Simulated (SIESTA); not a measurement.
## CaF2 under changes of volume

One of the cells (14.167 Å³/atom); the others are scaled copies at fixed shape and fractional positions:

```
Ca F
1.0
     3.74957    0.00000    0.00000
     0.00000    3.74957    0.00000
     0.00000    0.00000    3.02289
Ca F
1 2
Direct
  0.00000 0.00000 0.50000
  0.50000 0.00000 0.00000
  0.00000 0.50000 0.00000
```

The cell comes from a database or a generator and needn't be the stable form of this composition.

| Property | Result |
| --- | --- |
| Program | SIESTA 5.4.2 |
| Functional | LDA |
| Potentials or basis | PseudoDojo 0.4 standard (LDA files) |
| Basis | DZP (energy shift 0.003 Ry; two zetas on semicore shells; d shell added on Ca) |
| Grid cutoff | 800 Ry |
| Energy shift | 0.003 Ry |
| k mesh | 7 × 7 × 9 |
| Occupations | fermi-dirac, width 0.05 eV |
| Spin | no spin polarisation |

```tsv
volume (Å³/atom)	energy over the lowest point (meV/atom)	pressure (GPa)	gap on the mesh (eV)
13.317	0.00	-4.0	4.80
13.600	8.62	-5.7	4.81
13.883	20.21	-7.3	4.82
14.167	34.32	-8.6	4.82
14.450	?	?	?
14.733	69.01	-10.9	4.81
15.017	89.09	-11.8	4.81
```

Task: What does the run at 14.450 Å³/atom give?

Result: Energy over the lowest point 50.66 meV/atom; pressure -9.8 GPa; gap on the mesh 4.82 eV.

Worked out: A Birch-Murnaghan fit of order 3 (a polynomial in V^(-2/3)) to the other rows has no minimum within the range. It gives 50.69 meV/atom at 14.450 Å³/atom, against the run's 50.66, and -dE/dV = -9.8 GPa, against -9.8. 

Energies are extrapolated to zero smearing.

Caveats: an odd mesh through Γ misses points on the zone boundary, where band edges often lie; the basis of atomic orbitals isn't converged, which shifts pressures, moduli and gaps.

Cost: 7 timed runs behind this (LDA single point; inputs of 3 atoms) took 82 s to 2 min of wall time each (median 1.7 min), on one thread of AMD EPYC 7R43 (Zen 3). Launch command of the longest: `siesta < CaF2.fdf > CaF2.out 2>&1`. The hosts were shared with other jobs, which can slow a run.
